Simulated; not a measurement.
# GaH2− (singlet): one geometry, many settings

Aim: run GaH2− (singlet) at one geometry under a spread of methods and options, and see what each costs and gives.

Method: the settings change from run to run; program: unnamed code, Gaussian basis.

33 further runs of the same task are left out: 6 for a known fault of the program, 11 that didn't finish, 16 set aside as unsound or not needed.

## 1. The geometry

The geometry is a PBE0/def2-TZVP stationary point (not a proven minimum) of the parent state, kept for this charge and spin. No spin-orbit coupling is included. The filled d shell of Ga may be among the frozen orbitals whatever the setting's name suggests; the logs give the count.

3 atoms, charge -1, spin multiplicity 1.

Atoms are counted from 1 here; the program's logs count them from 0.

Bond lengths: Ga1–H2 1.593 Å, Ga1–H3 1.593 Å. Angles: H2–Ga1–H3 120.5°.

Coordinates:

```
atom   x (Å)    y (Å)    z (Å)
 Ga1  0.0000  -0.0222   0.0000
  H2  0.0000   0.7688  -1.3831
  H3  0.0000   0.7688   1.3831
```

## 2. MP2 on UHF/aug-cc-pVDZ

File in.yaml:

```yaml
crystal:
  periodic: [false, false, false]
  atoms:
    - {symbol: Ga, position_ang: [0.000000, -0.022229, 0.000000]}
    - {symbol: H, position_ang: [0.000000, 0.768845, -1.383112]}
    - {symbol: H, position_ang: [0.000000, 0.768845, 1.383112]}
basis:
  gaussian: {orbitals: aug-cc-pVDZ, fitting: {mean_field: def2-universal-jkfit}}
total_charge: -1
magnetization: {spin_polarized: true, initial_magnetization: 0}
correlation: {method: mp2, electrons: outside_noble_gas}
accuracy: high
```

Command:

```console
> dft run in.yaml --threads 1 --pin off --events-out ev --progress --plain --max-ram 2393MiB
```

Output:

```text
Functional definition: HF
  name "HF"
  cite "Fock, Z. Phys. 61, 126 (1930) doi:10.1007/BF01340294"
  parent pbe
  exchange = exact_x
  correlation = 0
302 factors; integrals over basis functions are off by at most 4.1e-1 eV
mean field evaluation 1: about -52362.5122 eV, gradient 7.4e0 eV
mean field evaluation 2: about -52363.2325 eV, gradient 2.6e0 eV
mean field evaluation 4: about -52363.3363 eV, gradient 2.6e-1 eV
mean field evaluation 8: about -52363.4221 eV, gradient 5.2e-1 eV
mean field evaluation 16: about -52362.5122 eV, gradient 7.4e0 eV
mean field evaluation 32: about -52362.6972 eV, gradient 1.1e-8 eV
mean field evaluation 64: about -52363.5622 eV, gradient 3.6e-1 eV
mean field evaluation 96: about -52363.0239 eV, gradient 1.9e0 eV
mean field -52363.56717129 eV, -1924.3256002441 hartree, gradient 2.5e-8 eV, S^2 0.682265; 17 other end points of the search recorded, 0 dependent functions left out
14 core orbitals not correlated: weight in the atoms' cores, before any rotation towards them, 0.999 or more for the frozen orbitals, at most 0.001 for the correlated occupied ones
reference -52363.56717129 eV, -1924.3256002441 hartree; 3, 3 occupied and 37, 37 virtual orbitals, 302 factors
second order -1.96895522 eV of doubles, -0.00000000 eV of singles
Total energy: -52365.53612650 eV, -1924.3979580137 hartree
```

Wall time 2.8 s (1 thread of Arm Neoverse V1, shared host).

From the report: ⟨S²⟩ of the determinant 0.682 (pure singlet: 0.00). The determinant is far from a pure spin state, so its energy mixes those of several spin states (harmless only where they are near-degenerate, as at dissociation).

## 3. BCCD on UHF/6-31G

File in.yaml:

```yaml
crystal:
  periodic: [false, false, false]
  atoms:
    - {symbol: Ga, position_ang: [0.000000, -0.022229, 0.000000]}
    - {symbol: H, position_ang: [0.000000, 0.768845, -1.383112]}
    - {symbol: H, position_ang: [0.000000, 0.768845, 1.383112]}
basis:
  gaussian: {orbitals: 6-31G}
total_charge: -1
magnetization: {spin_polarized: true, initial_magnetization: 0}
correlation: {method: bccd, electrons: outside_noble_gas}
accuracy: high
output: {forces: true}
```

Same command.

Output, cut to the lines that bear on the results:

```text
Functional definition: HF
  name "HF"
  cite "Fock, Z. Phys. 61, 126 (1930) doi:10.1007/BF01340294"
  parent pbe
[...]
517 factors; integrals over basis functions are off by at most 3.5e-9 eV
[...]
mean field -52355.02011799 eV, -1924.0115018290 hartree, gradient 3.9e-8 eV, S^2 0.638040; 15 other end points of the search recorded, 0 dependent functions left out
determinant -52355.02011799 eV, -1924.0115018290 hartree, with singles and doubles -52356.44814776 eV, -1924.0639809549 hartree
determinant -52354.51227693 eV, -1923.9928390141 hartree, with singles and doubles -52356.20916882 eV, -1924.0551986411 hartree
determinant -52352.10344649 eV, -1923.9043161281 hartree, with singles and doubles -52353.77825439 eV, -1923.9658641834 hartree
determinant -52355.02011799 eV, -1924.0115018290 hartree, with singles and doubles -52356.46129275 eV, -1924.0644640245 hartree
determinant -52354.51227693 eV, -1923.9928390141 hartree, with singles and doubles -52356.23800963 eV, -1924.0562585213 hartree
14 core orbitals not correlated: weight in the atoms' cores, before any rotation towards them, 0.996 or more for the frozen orbitals, at most 0.003 for the correlated occupied ones
reference -52355.02011799 eV, -1924.0115018290 hartree; 3, 3 occupied and 16, 16 virtual orbitals, 517 factors
second order -0.99951984 eV of doubles, -0.00000000 eV of singles
cycle   1  -1.45069941 eV  change   -9.5e-3 eV  update   1.0e-2
[...]
cycle  29  -1.43974069 eV  change   5.9e-12 eV  update  1.7e-10
[...]
Total energy: -52356.45985869 eV, -1924.0644113236 hartree
Atom 0 at     0.000000    -0.022229     0.000000 Å, force    -0.000000    -2.422911    -0.000000 eV/Å
Atom 1 at     0.000000     0.768845    -1.383112 Å, force     0.000000     1.211455    -0.620697 eV/Å
Atom 2 at     0.000000     0.768845     1.383112 Å, force     0.000000     1.211455     0.620697 eV/Å
Dipole moment:     0.000000     0.463007     0.000000 e Å
```

Wall time 3.3 s (1 thread of Arm Neoverse V1, shared host).

From the report: ⟨S²⟩ of the determinant 0.638 (pure singlet: 0.00); correlation -1.4397 eV; largest double amplitude 0.07. The determinant is far from a pure spin state, so its energy mixes those of several spin states (harmless only where they are near-degenerate, as at dissociation).

## 4. NEVPT4(SD)(2,9)/6-31G

Edit in.yaml of step 3 so:

```diff
@@ -9,5 +9,2 @@
 total_charge: -1
-magnetization: {spin_polarized: true, initial_magnetization: 0}
-correlation: {method: bccd, electrons: outside_noble_gas}
-accuracy: high
-output: {forces: true}
+correlation: {method: fic_nevpt4_sd, electrons: outside_noble_gas, active_space: {window: {electrons: 2, orbitals: 9}}}
```

Same command.

Output, cut to the lines that bear on the results:

```text
Functional definition: HF
  name "HF"
  cite "Fock, Z. Phys. 61, 126 (1930) doi:10.1007/BF01340294"
  parent pbe
[...]
318 factors; integrals over basis functions are off by at most 4.1e-4 eV
[...]
mean field -52354.82961270 eV, -1924.0045008887 hartree, gradient 5.4e-6 eV, S^2 0.000000; 0 other end points of the search recorded, 0 dependent functions left out; unrestricted orbitals would lower it
reference -52354.82961270 eV, -1924.0045008887 hartree; 17, 17 occupied and 16, 16 virtual orbitals, 318 factors
state -52355.29046887 eV, -1924.0214370406 hartree
state -52355.29046887 eV, -1924.0214370406 hartree; corrected -52356.33701158 eV, -1924.0598967756 hartree
state -52355.29030387 eV, -1924.0214309770 hartree
state -52355.29030387 eV, -1924.0214309770 hartree; corrected -52356.38803487 eV, -1924.0617718471 hartree
state -52355.29030387 eV, -1924.0214309770 hartree; corrected -52356.38803487 eV, -1924.0617718471 hartree
the orbitals are reached from a further start. From the first start the search ends at -52355.29044119 eV, -1924.0214360233 hartree
WARN: 4 active orbitals are nearly empty or full. The corrections depend on them more than the energy does, and are more stable in an active space without them
WARN: the results are in doubt because another end's mean lies 0.000 eV lower, and its corrected mean 0.051 eV higher
Total energy: -52356.38803487 eV, -1924.0617718471 hartree
In doubt: another end's mean lies 0.000 eV lower, and its corrected mean 0.051 eV higher
```

Wall time 12 s (1 thread of Arm Neoverse V1, shared host); peak memory 0.31 GiB.

From the report: 33 determinants; active occupations 1.92, 0.05, 0.02, 0.01, 0.00, 0.00, 0.00, 0.00, 0.00. The program marks this result as in doubt; its last lines say why.

## 5. MP2 on RHF/aug-cc-pVDZ

File in.yaml:

```yaml
crystal:
  periodic: [false, false, false]
  atoms:
    - {symbol: Ga, position_ang: [0.000000, -0.022229, 0.000000]}
    - {symbol: H, position_ang: [0.000000, 0.768845, -1.383112]}
    - {symbol: H, position_ang: [0.000000, 0.768845, 1.383112]}
basis:
  gaussian: {orbitals: aug-cc-pVDZ}
total_charge: -1
magnetization: {spin_polarized: false}
correlation: {method: mp2, electrons: outside_noble_gas}
output: {forces: true}
```

The command is unchanged.

Output, cut to the lines that bear on the results:

```text
Functional definition: HF
  name "HF"
  cite "Fock, Z. Phys. 61, 126 (1930) doi:10.1007/BF01340294"
  parent pbe
[...]
576 factors; integrals over basis functions are off by at most 4.2e-4 eV
[...]
mean field -52363.34211574 eV, -1924.3173296053 hartree, gradient 3.6e-6 eV, S^2 0.000000; 4 other end points of the search recorded, 0 dependent functions left out; unrestricted orbitals would lower it
14 core orbitals not correlated: weight in the atoms' cores, before any rotation towards them, 0.998 or more for the frozen orbitals, at most 0.001 for the correlated occupied ones
reference -52363.34211574 eV, -1924.3173296053 hartree; 3, 3 occupied and 37, 37 virtual orbitals, 576 factors
second order -2.24927157 eV of doubles, -0.00000000 eV of singles
[...]
Total energy: -52365.59138731 eV, -1924.3999888110 hartree
Atom 0 at     0.000000    -0.022229     0.000000 Å, force     0.000000    -2.182039    -0.000000 eV/Å
Atom 1 at     0.000000     0.768845    -1.383112 Å, force     0.000000     1.091019    -0.408173 eV/Å
Atom 2 at     0.000000     0.768845     1.383112 Å, force    -0.000000     1.091019     0.408173 eV/Å
Dipole moment:    -0.000000     0.441426     0.000000 e Å
```

Run time: 1.4 s. Hardware: 1 thread of Arm Neoverse V1, shared host.

## 6. BCCD(T) on RHF/def2-mTZVP

Edit in.yaml of step 5 so:

```diff
@@ -7,6 +7,6 @@
 basis:
-  gaussian: {orbitals: aug-cc-pVDZ}
+  gaussian: {orbitals: def2-mTZVP}
 total_charge: -1
 magnetization: {spin_polarized: false}
-correlation: {method: mp2, electrons: outside_noble_gas}
+correlation: {method: bccd_t, electrons: all, diis_vectors: 12}
 output: {forces: true}
```

The command is unchanged.

Output, cut to the lines that bear on the results:

```text
Functional definition: HF
  name "HF"
  cite "Fock, Z. Phys. 61, 126 (1930) doi:10.1007/BF01340294"
  parent pbe
[...]
403 factors; integrals over basis functions are off by at most 5.3e-4 eV
[...]
mean field -52363.85098972 eV, -1924.3360303793 hartree, gradient 1.2e-6 eV, S^2 0.000000; 1 other end points of the search recorded, 0 dependent functions left out; unrestricted orbitals would lower it
determinant -52363.85098972 eV, -1924.3360303793 hartree, with singles and doubles -52372.68907353 eV, -1924.6608239685 hartree
determinant -52360.83369938 eV, -1924.2251470045 hartree, with singles and doubles -52369.71526427 eV, -1924.5515384939 hartree
reference -52363.85098972 eV, -1924.3360303793 hartree; 17, 17 occupied and 25, 25 virtual orbitals, 403 factors
second order -9.05569585 eV of doubles, -0.00000000 eV of singles
cycle   1  -8.78620137 eV  change    5.2e-2 eV  update   1.0e-2
[...]
cycle  10  -8.77580350 eV  change    3.4e-6 eV  update   1.0e-6
perturbative correction -0.38141615 eV, -0.0140167850 hartree
[...]
Total energy: -52373.00820937 eV, -1924.6725519944 hartree
Atom 0 at     0.000000    -0.022229     0.000000 Å, force    -0.000000    -2.618123     0.000000 eV/Å
Atom 1 at     0.000000     0.768845    -1.383112 Å, force     0.000000     1.309062    -0.542230 eV/Å
Atom 2 at     0.000000     0.768845     1.383112 Å, force    -0.000000     1.309062     0.542230 eV/Å
Dipole moment:    -0.000000     0.253385     0.000000 e Å
```

Run time: 6.5 s. Hardware: 1 thread of Arm Neoverse V1, shared host.

From the report: correlation -9.1572 eV; largest double amplitude 0.12.

## 7. BCCD(T) on UHF/cc-pVDZ

File in.yaml:

```yaml
crystal:
  periodic: [false, false, false]
  atoms:
    - {symbol: Ga, position_ang: [0.000000, -0.022229, 0.000000]}
    - {symbol: H, position_ang: [0.000000, 0.768845, -1.383112]}
    - {symbol: H, position_ang: [0.000000, 0.768845, 1.383112]}
basis:
  gaussian: {orbitals: cc-pVDZ}
total_charge: -1
magnetization: {spin_polarized: true, initial_magnetization: 0}
correlation: {method: bccd_t, electrons: outside_noble_gas}
```

The command is unchanged.

Output, cut to the lines that bear on the results:

```text
Functional definition: HF
  name "HF"
  cite "Fock, Z. Phys. 61, 126 (1930) doi:10.1007/BF01340294"
  parent pbe
[...]
408 factors; integrals over basis functions are off by at most 8.7e-4 eV
[...]
mean field -52363.27959538 eV, -1924.3150320247 hartree, gradient 5.7e-6 eV, S^2 0.690619; 11 other end points of the search recorded, 0 dependent functions left out
determinant -52363.27959538 eV, -1924.3150320247 hartree, with singles and doubles -52365.71951270 eV, -1924.4046973323 hartree
determinant -52362.69319568 eV, -1924.2934822329 hartree, with singles and doubles -52365.27339599 eV, -1924.3883028456 hartree
determinant -52360.04182502 eV, -1924.1960461582 hartree, with singles and doubles -52362.76986411 eV, -1924.2962997459 hartree
determinant -52363.27959538 eV, -1924.3150320247 hartree, with singles and doubles -52365.75068503 eV, -1924.4058428940 hartree
determinant -52362.69319568 eV, -1924.2934822329 hartree, with singles and doubles -52365.28635027 eV, -1924.3887789064 hartree
14 core orbitals not correlated: weight in the atoms' cores, before any rotation towards them, 0.999 or more for the frozen orbitals, at most 0.001 for the correlated occupied ones
reference -52363.27959538 eV, -1924.3150320247 hartree; 3, 3 occupied and 20, 20 virtual orbitals, 408 factors
second order -1.82385978 eV of doubles, -0.00000000 eV of singles
cycle   1  -2.51239130 eV  change   -4.1e-2 eV  update   2.9e-2
[...]
cycle  19  -2.47655724 eV  change    4.0e-6 eV  update   1.0e-6
perturbative correction -0.05226338 eV, -0.0019206437 hartree
Total energy: -52365.80841600 eV, -1924.4079644682 hartree
```

Run time: 2.4 s. Hardware: 1 thread of Arm Neoverse V1, shared host.

From the report: ⟨S²⟩ of the determinant 0.691 (pure singlet: 0.00); correlation -2.5288 eV; largest double amplitude 0.13. The determinant is far from a pure spin state, so its energy mixes those of several spin states (harmless only where they are near-degenerate, as at dissociation).

## 8. MRCISD+Q(2,6)/cc-pVDZ

Edit in.yaml of step 7 so:

```diff
@@ -9,3 +9,2 @@
 total_charge: -1
-magnetization: {spin_polarized: true, initial_magnetization: 0}
-correlation: {method: bccd_t, electrons: outside_noble_gas}
+correlation: {method: fic_mrcisd_q, electrons: outside_noble_gas, active_space: {window: {electrons: 2, orbitals: 6}, states: [{multiplicity: 1, weights: [0.5, 1]}]}}
```

Same command.

Output, cut to the lines that bear on the results:

```text
Functional definition: HF
  name "HF"
  cite "Fock, Z. Phys. 61, 126 (1930) doi:10.1007/BF01340294"
  parent pbe
[...]
712 factors; integrals over basis functions are off by at most 2.4e-7 eV
[...]
mean field -52363.00481604 eV, -1924.3049340702 hartree, gradient 1.1e-6 eV, S^2 0.000000; 0 other end points of the search recorded, 0 dependent functions left out; unrestricted orbitals would lower it
reference -52363.00481604 eV, -1924.3049340702 hartree; 17, 17 occupied and 20, 20 virtual orbitals, 712 factors
state -52363.52012293 eV, -1924.3238712488 hartree
state -52362.15078155 eV, -1924.2735488813 hartree
contracted CI cycle   1: correlation 0.00000000 eV, 0.0000000000 hartree, residual 1.04e1 eV
contracted CI cycle   2: correlation -2.11136632 eV, -0.0775912810 hartree, residual 1.78e0 eV
contracted CI cycle   3: correlation -2.19230249 eV, -0.0805656303 hartree, residual 5.41e-1 eV
[...]
contracted CI cycle   1: correlation 0.00000000 eV, 0.0000000000 hartree, residual 1.04e1 eV
contracted CI cycle   2: correlation -2.25581965 eV, -0.0828998431 hartree, residual 1.90e0 eV
contracted CI cycle   3: correlation -2.35712548 eV, -0.0866227635 hartree, residual 6.05e-1 eV
contracted CI cycle   4: correlation -2.36735993 eV, -0.0869988729 hartree, residual 1.77e-1 eV
contracted CI cycle   5: correlation -2.36823661 eV, -0.0870310902 hartree, residual 5.03e-2 eV
contracted CI cycle   6: correlation -2.36831417 eV, -0.0870339406 hartree, residual 1.78e-2 eV
contracted CI cycle   7: correlation -2.36832286 eV, -0.0870342599 hartree, residual 5.27e-3 eV
contracted CI cycle   8: correlation -2.36832361 eV, -0.0870342874 hartree, residual 1.70e-3 eV
contracted CI cycle   9: correlation -2.36832369 eV, -0.0870342904 hartree, residual 5.94e-4 eV
state -52362.15078155 eV, -1924.2735488813 hartree; corrected -52364.68801664 eV, -1924.3667905511 hartree
Total energy: -52365.07501277 eV, -1924.3810123965 hartree
```

Run time: 4 s. Hardware: 1 thread of Arm Neoverse V1, shared host.

From the report: 26 determinants; active occupations (of the averaged states) 1.28, 0.69, 0.01, 0.01, 0.01, 0.00.

## 9. CISD/aug-cc-pVDZ

File in.yaml:

```yaml
crystal:
  periodic: [false, false, false]
  atoms:
    - {symbol: Ga, position_ang: [0.000000, -0.022229, 0.000000]}
    - {symbol: H, position_ang: [0.000000, 0.768845, -1.383112]}
    - {symbol: H, position_ang: [0.000000, 0.768845, 1.383112]}
basis:
  gaussian: {orbitals: aug-cc-pVDZ}
total_charge: -1
correlation: {active_space: {ras: {orbitals: [3, 0, 37], electrons: 6, max_holes: 2, max_particles: 2}, fixed_orbitals: true}}
accuracy: high
```

Same command.

Output:

```text
Functional definition: HF
  name "HF"
  cite "Fock, Z. Phys. 61, 126 (1930) doi:10.1007/BF01340294"
  parent pbe
  exchange = exact_x
  correlation = 0
1034 factors; integrals over basis functions are off by at most 4.1e-9 eV
mean field evaluation 1: about -52362.5277 eV, gradient 1.0e1 eV
mean field evaluation 2: about -52362.5306 eV, gradient 1.0e1 eV
mean field evaluation 4: about -52363.3154 eV, gradient 1.2e0 eV
mean field evaluation 8: about -52363.3422 eV, gradient 4.0e-3 eV
mean field evaluation 16: about -52360.7863 eV, gradient 3.2e-1 eV
mean field evaluation 32: about -52360.3528 eV, gradient 4.4e0 eV
mean field -52363.34219153 eV, -1924.3173323906 hartree, gradient 3.8e-8 eV, S^2 0.000000; 4 other end points of the search recorded, 0 dependent functions left out
reference -52363.34219153 eV, -1924.3173323906 hartree; 17, 17 occupied and 37, 37 virtual orbitals, 1034 factors
state -52366.13330876 eV, -1924.4199040570 hartree
Total energy: -52366.13330876 eV, -1924.4199040570 hartree
```

Wall time 2.2 s (1 thread of Arm Neoverse V1, shared host).

From the report: 4,828 determinants.

## 10. CCSD on RHF/aug-cc-pVDZ

Edit in.yaml of step 9 so:

```diff
@@ -9,3 +9,4 @@
 total_charge: -1
-correlation: {active_space: {ras: {orbitals: [3, 0, 37], electrons: 6, max_holes: 2, max_particles: 2}, fixed_orbitals: true}}
-accuracy: high
+magnetization: {spin_polarized: false}
+correlation: {method: ccsd, electrons: outside_noble_gas}
+scf: {lower_state_search: light}
```

Same command.

Output, cut to the lines that bear on the results:

```text
Functional definition: HF
  name "HF"
  cite "Fock, Z. Phys. 61, 126 (1930) doi:10.1007/BF01340294"
  parent pbe
[...]
576 factors; integrals over basis functions are off by at most 4.2e-4 eV
[...]
mean field -52363.34211574 eV, -1924.3173296053 hartree, gradient 3.6e-6 eV, S^2 0.000000; 4 other end points of the search recorded, 0 dependent functions left out; unrestricted orbitals would lower it
determinant -52363.34211574 eV, -1924.3173296053 hartree, with singles and doubles -52366.31618662 eV, -1924.4266246945 hartree
determinant -52360.78828628 eV, -1924.2234781037 hartree, with singles and doubles -52363.82591125 eV, -1924.3351087625 hartree
14 core orbitals not correlated: weight in the atoms' cores, before any rotation towards them, 0.998 or more for the frozen orbitals, at most 0.001 for the correlated occupied ones
reference -52363.34211574 eV, -1924.3173296053 hartree; 3, 3 occupied and 37, 37 virtual orbitals, 576 factors
second order -2.24927157 eV of doubles, -0.00000000 eV of singles
cycle   1  -2.93949397 eV  change   -8.8e-2 eV  update   1.9e-2
[...]
cycle  10  -2.94283431 eV  change   -1.6e-6 eV  update   4.9e-6
Total energy: -52366.28495005 eV, -1924.4254767717 hartree
```

Run time: 1.5 s. Hardware: 1 thread of Arm Neoverse V1, shared host.

From the report: correlation -2.9428 eV; T1 0.015; largest double amplitude 0.10.

## 11. The runs in one table

Where basis and cores are those of an earlier RCCSDT(Q)/aug-cc-pVDZ run (-52366.3803 eV), and the state is the same kind, the miss against it is given. † marks a result that the program doubts.

```csv
level,correlated,functions,energy (eV),from RCCSDT(Q) (meV),time
MP2 on UHF/aug-cc-pVDZ,outside noble gas,54,-52365.5361,844.1,2.8 s
BCCD on UHF/6-31G,outside noble gas,33,-52356.4599,,3.3 s
"NEVPT4(SD)(2,9)/6-31G †",outside noble gas,33,-52356.3880,,12 s
MP2 on RHF/aug-cc-pVDZ,outside noble gas,54,-52365.5914,788.9,1.4 s
BCCD(T) on RHF/def2-mTZVP,all,42,-52373.0082,,6.5 s
BCCD(T) on UHF/cc-pVDZ,outside noble gas,37,-52365.8084,,2.4 s
"MRCISD+Q(2,6)/cc-pVDZ (mean of several states)",outside noble gas,37,-52365.0750,,4 s
CISD/aug-cc-pVDZ,outside noble gas,54,-52366.1333,247.0,2.2 s
CCSD on RHF/aug-cc-pVDZ,outside noble gas,54,-52366.2850,95.3,1.5 s
```

## 12. What came out

| quantity | value |
| --- | --- |
| runs | 9 |
| quickest | MP2 on RHF/aug-cc-pVDZ, 1.4 s |
| slowest | NEVPT4(SD)(2,9)/6-31G †, 12 s |

**Reading.** Total energies in different bases, with other cores or another treatment of relativity can't be set against each other. NEVPT4(SD)(2,9)/6-31G † took 9 times as long as MP2 on RHF/aug-cc-pVDZ; the jobs differ in more than the method. Among the correlated runs with a miss given, it spans +95 to +844 meV.
